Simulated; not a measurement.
# GeN2 (triplet): correlated methods under varied settings at a displaced geometry (v2)

Aim: run GeN2 (triplet) at one geometry under a spread of methods and options, and see what each costs and gives.

Computed with an electronic-structure code, Gaussian basis. Level: the settings change from run to run.

37 further runs of the same task are left out: 13 for a known fault of the program, 10 that didn't finish, 14 set aside as unsound or not needed.

### Step 1. What is computed

The geometry is a PBE0/def2-TZVP stationary point (not a proven minimum) with its atoms shifted at random (size 0.100 Å). No spin-orbit coupling is included. The filled d shell of Ge may be among the frozen orbitals whatever the setting's name suggests; the logs give the count.

3 atoms, charge 0, spin multiplicity 3.

Atoms are counted from 1 here; the program's logs count them from 0.

Bond lengths: Ge1–N2 1.957 Å, N2–N3 1.127 Å. Angles: Ge1–N2–N3 171.1°.

### Step 2. BCCD(T)/6-31G*

File in.yaml:

```yaml
crystal:
  periodic: [false, false, false]
  atoms:
    - {symbol: Ge, position_ang: [0.084376, 0.005225, 1.674398]}
    - {symbol: N, position_ang: [-0.080498, 0.013599, -0.275309]}
    - {symbol: N, position_ang: [-0.003878, -0.018825, -1.399089]}
basis:
  gaussian: {orbitals: "6-31G*"}
magnetization: {spin_polarized: false, initial_magnetization: 2}
hamiltonian: {xc: {name: B3LYP}}
correlation: {method: bccd_t, electrons: outside_noble_gas, diis_vectors: 1}
scf: {omitted_lower_state_checks: [cluster_reference]}
output: {forces: true}
```

Started as:

```bash
dft run in.yaml --threads 1 --pin off --events-out ev --progress --plain --max-ram 2393MiB
```

Standard output, shortened:

```text
Functional definition: B3LYP
  name "B3LYP"
  cite "Stephens, Devlin, Chabalowski & Frisch, J. Phys. Chem. 98, 11623 (1994) doi:10.1021/j100096a001"
  cite "Becke, Phys. Rev. A 38, 3098 (1988) doi:10.1103/PhysRevA.38.3098"
  cite "Lee, Yang & Parr, Phys. Rev. B 37, 785 (1988) doi:10.1103/PhysRevB.37.785"
  cite "Vosko, Wilk & Nusair, Can. J. Phys. 58, 1200 (1980) doi:10.1139/p80-159"
[...]
586 factors; integrals over basis functions are off by at most 5.0e-4 eV
[...]
mean field -59490.29796942 eV, -2186.2281264038 hartree, gradient 8.4e-6 eV, S^2 2.000000; 2 other end points of the search recorded, 0 dependent functions left out
16 core orbitals not correlated: weight in the atoms' cores, before any rotation towards them, 0.998 or more for the frozen orbitals, at most 0.001 for the correlated occupied ones
reference -59427.26794193 eV, -2183.9118156170 hartree; 8, 6 occupied and 41, 43 virtual orbitals, 586 factors
second order -11.05944428 eV of doubles, -0.55221318 eV of singles
cycle   1  -10.67730389 eV  change    9.1e-1 eV  update   1.3e-1
[...]
cycle  27  -11.30900052 eV  change    3.0e-7 eV  update   9.7e-7
perturbative correction -0.49615148 eV, -0.0182332306 hartree
[...]
Total energy: -59439.07309393 eV, -2184.3456469511 hartree
Atom 0 at     0.084376     0.005225     1.674398 Å, force     0.008819     0.016038     1.277134 eV/Å
Atom 1 at    -0.080498     0.013599    -0.275309 Å, force     0.069272    -0.013609     0.101280 eV/Å
Atom 2 at    -0.003878    -0.018825    -1.399089 Å, force    -0.078091    -0.002429    -1.378414 eV/Å
Dipole moment:    -0.008199    -0.000538    -0.164853 e Å
Checks for a lower state left out: cluster_reference
```

Wall time 21 s (1 thread of Arm Neoverse V1, shared host); peak memory 0.32 GiB.

From the report: correlation -11.8052 eV; largest double amplitude 0.09.

### Step 3. MP2 on UHF/STO-3G

File in.yaml:

```yaml
crystal:
  periodic: [false, false, false]
  atoms:
    - {symbol: Ge, position_ang: [0.084376, 0.005225, 1.674398]}
    - {symbol: N, position_ang: [-0.080498, 0.013599, -0.275309]}
    - {symbol: N, position_ang: [-0.003878, -0.018825, -1.399089]}
basis:
  gaussian: {orbitals: STO-3G}
magnetization: {spin_polarized: true, initial_magnetization: 2}
correlation: {method: mp2, electrons: all}
```

The command is unchanged.

Standard output:

```text
Functional definition: HF
  name "HF"
  cite "Fock, Z. Phys. 61, 126 (1930) doi:10.1007/BF01340294"
  parent pbe
  exchange = exact_x
  correlation = 0
309 factors; integrals over basis functions are off by at most 3.1e-5 eV
mean field evaluation 1: about -58751.2908 eV, gradient 1.2e1 eV
mean field evaluation 2: about -58751.3385 eV, gradient 1.2e1 eV
mean field evaluation 4: about -58753.1251 eV, gradient 3.4e0 eV
mean field evaluation 8: about -58753.5395 eV, gradient 5.0e-1 eV
mean field evaluation 16: about -58747.8518 eV, gradient 7.2e0 eV
mean field evaluation 32: about -58753.4580 eV, gradient 8.3e-1 eV
mean field -58753.55448262 eV, -2159.1533026468 hartree, gradient 1.6e-6 eV, S^2 2.237982; 2 other end points of the search recorded, 0 dependent functions left out
reference -58753.55448262 eV, -2159.1533026468 hartree; 24, 22 occupied and 4, 6 virtual orbitals, 309 factors
second order -3.84868985 eV of doubles, -0.00000000 eV of singles
Total energy: -58757.40317247 eV, -2159.2947393901 hartree
```

Wall time 0.33 s (1 thread of Arm Neoverse V1, shared host).

From the report: ⟨S²⟩ of the determinant 2.238 (pure triplet: 2.00).

### Step 4. MRCISD+Q(relaxed)(14,8)/STO-3G

Changes to in.yaml since step 3:

```diff
@@ -8,3 +8,3 @@
   gaussian: {orbitals: STO-3G}
-magnetization: {spin_polarized: true, initial_magnetization: 2}
-correlation: {method: mp2, electrons: all}
+magnetization: {spin_polarized: false, initial_magnetization: 2}
+correlation: {method: fic_mrcisd_q_relaxed, electrons: all, active_space: {window: {electrons: 14, orbitals: 8}, states: [{multiplicity: 3, weights: [1, 1]}], root: 0}}
```

The command is unchanged.

Standard output, shortened:

```text
Functional definition: HF
  name "HF"
  cite "Fock, Z. Phys. 61, 126 (1930) doi:10.1007/BF01340294"
  parent pbe
[...]
389 factors; integrals over basis functions are off by at most 3.7e-8 eV
[...]
mean field -58753.20568782 eV, -2159.1404846742 hartree, gradient 2.3e-6 eV, S^2 2.000000; 2 other end points of the search recorded, 0 dependent functions left out
reference -58753.20568782 eV, -2159.1404846742 hartree; 24, 22 occupied and 4, 6 virtual orbitals, 389 factors
state -58753.14555334 eV, -2159.1382747729 hartree
state -58747.51382156 eV, -2158.9313124472 hartree
contracted CI cycle   1: correlation 0.00000000 eV, 0.0000000000 hartree, residual 1.67e1 eV
contracted CI cycle   2: correlation -4.36054778 eV, -0.1602471751 hartree, residual 3.31e0 eV
contracted CI cycle   3: correlation -4.61736904 eV, -0.1696851823 hartree, residual 1.19e0 eV
[...]
contracted CI cycle   7: correlation -5.03435507 eV, -0.1850091365 hartree, residual 7.52e-2 eV
contracted CI cycle   8: correlation -5.03447092 eV, -0.1850133940 hartree, residual 4.11e-2 eV
contracted CI cycle   9: correlation -5.03451522 eV, -0.1850150218 hartree, residual 2.51e-2 eV
contracted CI cycle  10: correlation -5.03453041 eV, -0.1850155800 hartree, residual 1.64e-2 eV
contracted CI cycle  11: correlation -5.03453944 eV, -0.1850159118 hartree, residual 1.42e-2 eV
contracted CI cycle  12: correlation -5.03454522 eV, -0.1850161241 hartree, residual 1.04e-2 eV
contracted CI cycle  13: correlation -5.03454852 eV, -0.1850162456 hartree, residual 6.36e-3 eV
contracted CI cycle  14: correlation -5.03454922 eV, -0.1850162712 hartree, residual 2.82e-3 eV
contracted CI cycle  15: correlation -5.03454941 eV, -0.1850162782 hartree, residual 1.49e-3 eV
state -58747.51382156 eV, -2158.9313124472 hartree; corrected -58753.46883211 eV, -2159.1501550484 hartree
Total energy: -58758.31684864 eV, -2159.3283163698 hartree
```

Run time: 5.5 s. Hardware: 1 thread of Arm Neoverse V1, shared host.

From the report: 24 determinants; active occupations (of the averaged states) 2.00, 2.00, 2.00, 2.00, 2.00, 1.50, 1.50, 1.00.

### Step 5. CCSD(T) on ROHF/cc-pVDZ

File in.yaml:

```yaml
crystal:
  periodic: [false, false, false]
  atoms:
    - {symbol: Ge, position_ang: [0.084376, 0.005225, 1.674398]}
    - {symbol: N, position_ang: [-0.080498, 0.013599, -0.275309]}
    - {symbol: N, position_ang: [-0.003878, -0.018825, -1.399089]}
basis:
  gaussian: {orbitals: cc-pVDZ}
magnetization: {spin_polarized: false, initial_magnetization: 2}
correlation: {method: ccsd_t, electrons: valence, diis_vectors: 2}
```

Launched as before.

Standard output, shortened:

```text
Functional definition: HF
  name "HF"
  cite "Fock, Z. Phys. 61, 126 (1930) doi:10.1007/BF01340294"
  parent pbe
[...]
605 factors; integrals over basis functions are off by at most 5.4e-4 eV
[...]
mean field -59435.41028122 eV, -2184.2110410667 hartree, gradient 2.5e-6 eV, S^2 2.000000; 5 other end points of the search recorded, 0 dependent functions left out
[...]
determinant -59435.41028122 eV, -2184.2110410667 hartree, with singles and doubles -59446.51159082 eV, -2184.6190066700 hartree
determinant -59433.04710128 eV, -2184.1241958057 hartree, with singles and doubles -59443.53675826 eV, -2184.5096835898 hartree
determinant -59432.97263031 eV, -2184.1214590483 hartree, with singles and doubles -59443.42181634 eV, -2184.5054595521 hartree
determinant -59431.97266575 eV, -2184.0847110282 hartree, with singles and doubles -59443.16079127 eV, -2184.4958670575 hartree
11 core orbitals not correlated: weight in the atoms' cores, before any rotation towards them, 1.000 or more for the frozen orbitals, at most 0.000 for the correlated occupied ones
reference -59435.41028122 eV, -2184.2110410667 hartree; 13, 11 occupied and 31, 33 virtual orbitals, 605 factors
second order -10.74828443 eV of doubles, -0.07787866 eV of singles
cycle   1  -11.09925847 eV  change    2.1e-3 eV  update   2.4e-3
[...]
cycle   8  -11.09947211 eV  change   -4.3e-6 eV  update   1.5e-5
perturbative correction -0.48815609 eV, -0.0179394053 hartree
Total energy: -59446.99790942 eV, -2184.6368785486 hartree
```

It took 11 s on 1 thread of Arm Neoverse V1, shared host.

From the report: correlation -11.5876 eV; T1 0.020; largest double amplitude 0.08.

### Step 6. CCSDT(Q) on ROHF/STO-3G

Changes to in.yaml since step 5:

```diff
@@ -7,4 +7,5 @@
 basis:
-  gaussian: {orbitals: cc-pVDZ}
+  gaussian: {orbitals: STO-3G}
 magnetization: {spin_polarized: false, initial_magnetization: 2}
-correlation: {method: ccsd_t, electrons: valence, diis_vectors: 2}
+correlation: {method: ccsdt_q, electrons: outside_noble_gas}
+output: {forces: true}
```

Launched as before.

Standard output, shortened:

```text
Functional definition: HF
  name "HF"
  cite "Fock, Z. Phys. 61, 126 (1930) doi:10.1007/BF01340294"
  parent pbe
[...]
389 factors; integrals over basis functions are off by at most 3.7e-8 eV
[...]
mean field -58753.20568782 eV, -2159.1404846742 hartree, gradient 2.3e-6 eV, S^2 2.000000; 6 other end points of the search recorded, 0 dependent functions left out
[...]
determinant -58753.20568782 eV, -2159.1404846742 hartree, with singles and doubles -58758.15035147 eV, -2159.3221977117 hartree
determinant -58751.40273900 eV, -2159.0742275273 hartree, with singles and doubles -58755.21675656 eV, -2159.2143900873 hartree
determinant -58751.31585366 eV, -2159.0710345499 hartree, with singles and doubles -58755.08031937 eV, -2159.2093761128 hartree
determinant -58749.96711829 eV, -2159.0214694391 hartree, with singles and doubles -58754.75580081 eV, -2159.1974502758 hartree
[...]
16 core orbitals not correlated, not the lowest: weight in the atoms' cores, before any rotation towards them, 0.928 or more for the frozen orbitals, at most 0.052 for the correlated occupied ones
reference -58753.20568782 eV, -2159.1404846742 hartree; 8, 6 occupied and 4, 6 virtual orbitals, 389 factors
second order -4.81540509 eV of doubles, -0.03717710 eV of singles
cycle   1  -4.66575083 eV  change    1.9e-1 eV  update   7.3e-2
[...]
cycle  17  -5.08901493 eV  change   -3.7e-7 eV  update   7.2e-7
perturbative correction -0.06176471 eV, -0.0022698113 hartree
[...]
Total energy: -58758.35646747 eV, -2159.3297723349 hartree
Atom 0 at     0.084376     0.005225     1.674398 Å, force    -0.212109     0.023505    -1.602528 eV/Å
Atom 1 at    -0.080498     0.013599    -0.275309 Å, force    -0.531680     0.318648    14.460663 eV/Å
Atom 2 at    -0.003878    -0.018825    -1.399089 Å, force     0.743789    -0.342153   -12.858135 eV/Å
Dipole moment:    -0.026676     0.004134    -0.117745 e Å
```

Run time: 15 s. Hardware: 1 thread of Arm Neoverse V1, shared host; peak memory 0.37 GiB.

From the report: correlation -5.1508 eV; T1 0.022; largest double amplitude 0.10.

### Step 7. The runs in one table

```csv
level,correlated,functions,energy (eV),time
BCCD(T)/6-31G* (on B3LYP orbitals),outside noble gas,65,-59439.0731,21 s
MP2 on UHF/STO-3G,all,28,-58757.4032,0.33 s
"MRCISD+Q(relaxed)(14,8)/STO-3G (lowest root of an average)",all,28,-58758.3168,5.5 s
CCSD(T) on ROHF/cc-pVDZ,valence,55,-59446.9979,11 s
CCSDT(Q) on ROHF/STO-3G,outside noble gas,28,-58758.3565,15 s
```

### Step 8. Results

| quantity | value |
| --- | --- |
| runs | 5 |
| quickest | MP2 on UHF/STO-3G, 0.33 s |
| slowest | BCCD(T)/6-31G* (on B3LYP orbitals), 21 s |

In words: Total energies in different bases, with other cores or another treatment of relativity can't be set against each other. BCCD(T)/6-31G* (on B3LYP orbitals) took 64 times as long as MP2 on UHF/STO-3G; the jobs differ in more than the method.
